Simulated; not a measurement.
**Y2SiSe: from a guess to a relaxed structure**

Where does this trial cell of Y2SiSe go when cell and atoms are let free?

Computed with an electronic-structure code (DFT PBE, scalar-relativistic, plane waves, PAW, unless a step's input says otherwise).

### Step 1. The starting structure

The structure is tetragonal, space group P-4m2 (No. 115). Conventional cell: a = 3.973 Å, b = 3.973 Å, c = 6.235 Å, α = 90.00°, β = 90.00°, γ = 90.00°. Y (site symmetry 2mm) is surrounded by 2 Si at 2.44 Å and 2 Se at 2.61 Å. Around Si (site symmetry -4m2) lie 4 Y at 2.44 Å. Se (site symmetry -4m2) has 4 Y at 2.61 Å in its first shell of neighbours.

Coordinates:

```cif
data_structure
_symmetry_space_group_name_H-M 'P-4m2'
_symmetry_Int_Tables_number 115
_cell_length_a 3.9731
_cell_length_b 3.9731
_cell_length_c 6.2355
_cell_angle_alpha 90.000
_cell_angle_beta 90.000
_cell_angle_gamma 90.000
_cell_volume 98.43
loop_
_atom_site_label
_atom_site_type_symbol
_atom_site_symmetry_multiplicity
_atom_site_Wyckoff_symbol
_atom_site_fract_x
_atom_site_fract_y
_atom_site_fract_z
_atom_site_occupancy
Y1 Y 2 g 0.00000 0.50000 0.27195 1
Si1 Si 1 c 0.50000 0.50000 0.50000 1
Se1 Se 1 a 0.00000 0.00000 0.00000 1
```

The cell is invented: species swapped into a database cell of GaAgSe2 (P-4m2, No. 115), with Si on the Ga sites, Se on the Ag sites and Y on the Se sites. Its size is a rough estimate.

### Step 2. A first look at the guess

input.yaml

```yaml
crystal:
  lattice:
    - [3.97306685, 0.0, 0.0]
    - [0.0, 3.97306685, 0.0]
    - [0.0, 0.0, 6.23545655]
  atoms:
    - { symbol: "Y", position: [0.0, 0.5, 0.271954] }
    - { symbol: "Y", position: [0.5, 0.0, 0.728046] }
    - { symbol: Si, position: [0.5, 0.5, 0.5] }
    - { symbol: Se, position: [0.0, 0.0, 0.0] }
basis:
  ecutwfc: 420
kpoints:
  mp_grid: { grid: [4, 4, 4] }
hamiltonian:
  xc: pbe
scf:
  occupations: { method: gaussian, width: 0.1 }
  lower_state_search: "off"
output:
  forces: true
  stress: true
  eigenvalues: true
```

The run is started by

```console
$ dft run input.yaml --threads 1 --pin off --max-ram 2560MiB --backend cpu --events-out ev --progress --plain --runs-dir out
```

The program printed (excerpt; [...] marks lines left out):

```text
Warning: RAYON_NUM_THREADS=1 ignored (pool sized by the plan → 1); use --threads N
[...]
Pseudopotentials: kind: paw
Pseudopotential: Y, paw, valence charge 11, recommended cutoff 420 eV (normal), Y.paw
Pseudopotential: Si, paw, valence charge 4, recommended cutoff 420 eV (normal), Si.paw
Pseudopotential: Se, paw, valence charge 16, recommended cutoff 420 eV (normal), Se.paw
Functional definition: PBE
[...]
Crystal: 4 atoms, lattice volume = 98.428 Å³
Basis set: ecut = 420 eV, 1933 PW (Γ), exchange–correlation on 54×54×90 points (8 copies of the dense FFT grid, shifted against one another)
Bands: 26, of which v1, the nominal top of the filled ones, is band 21 counted from 1 (20 counted from 0)
Symmetry: 8 space group operations
[...]
SCF converged after 7 iterations
Free energy (F): -13802.997804 eV
[...]
E sigma→0 (E₀):  -13802.996223 eV
Entropy (-TS):   -0.003163 eV (-0.791 meV/atom)
Fermi energy:    9.681008 eV
[...]
--- Forces (eV/Å), atoms counted from 1 ---
  atom   1  Y      0.00000000     0.00000000    -1.11626488
  atom   2  Y      0.00000000     0.00000000     1.11626488
  atom   3  Si     0.00000000     0.00000000     0.00000000
  atom   4  Se     0.00000000     0.00000000     0.00000000
[...]
--- Stress (GPa, compression-positive) ---
       24.884709       0.000000      -0.000000
        0.000000      24.884709       0.000000
       -0.000000       0.000000      26.432282
  P = ⅓ Tr σ = 25.4006 GPa (254.006 kbar)
--- Band table (eV; the first three rows and the last of 18) ---
[... band rows left out ...]
[...]
```

It took 4.3 s on 1 thread of Intel Xeon Platinum 8375C at 2.90GHz (Ice Lake), shared host; peak memory 0.37 GiB.

Read-out: pressure 25.4 GPa, largest force 1.12 eV/Å, gap on this mesh none (metal). A cheap, loose relaxation comes first.

(Continued in part 2 of 3.)
